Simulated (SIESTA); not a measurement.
The system is Ge2W.

```
W Ge
1.0
    -1.66000    1.66000    4.09600
     1.66000   -1.66000    4.09600
     1.66000    1.66000   -4.09600
W Ge
1 2
Direct
  0.00000 0.00000 0.00000
  0.66670 0.66670 0.00000
  0.33330 0.33330 0.00000
```

* Program: SIESTA 5.4.2
* Task: single point
* Functional: PBEsol
* Potentials or basis: PseudoDojo 0.4 standard (PBEsol files)
* Basis: DZP (energy shift 0.003 Ry; two zetas on semicore shells)
* Grid cutoff: 800 Ry
* Energy shift: 0.003 Ry
* k mesh: 11 × 11 × 11
* Occupations: fermi-dirac, width 0.05 eV
* Spin: no spin polarisation

On this cell: pressure 0.5 GPa; largest force 0.559 eV/Å; band gap on the k mesh none (metal or under the smearing width).

The same run follows on a disturbed copy (atoms moved at random, drawn with an rms of 0.05 Å):

```
W Ge
1.0
    -1.66000    1.66000    4.09600
     1.66000   -1.66000    4.09600
     1.66000    1.66000   -4.09600
W Ge
1 2
Direct
  0.00978 0.00137 0.01706
  0.66588 0.65962 0.99815
  0.32827 0.33224 0.00372
```

Question: What changes?

Answer: The energy (extrapolated to zero smearing) moves by +6.4 meV/atom; pressure 0.4 GPa; largest force 0.798 eV/Å; band gap on the k mesh none (metal or under the smearing width).

Forces in eV/Å, atoms in the order of the input:
```
W   -0.128 -0.313 -0.105
Ge   0.217  0.116 -0.664
Ge  -0.089  0.197  0.768
```

Stress tensor (GPa, compression positive):
```
 0.00  0.05  0.01
 0.05 -0.04  0.05
 0.01  0.05  1.13
```

Caveats: short orbitals over semicore shells can move pressures by several GPa; the cell's inner coordinates are idealised or old, which leaves forces on the atoms; the basis of atomic orbitals isn't converged, which shifts pressures, moduli and gaps.

Run times: two timed runs behind this (PBEsol single point; inputs of 3 atoms) took 3 min of wall time each, on one thread of Arm Neoverse V2. Launch command of the longer: `siesta < Ge2W.fdf > Ge2W.out 2>&1`. The hosts were shared with other jobs.
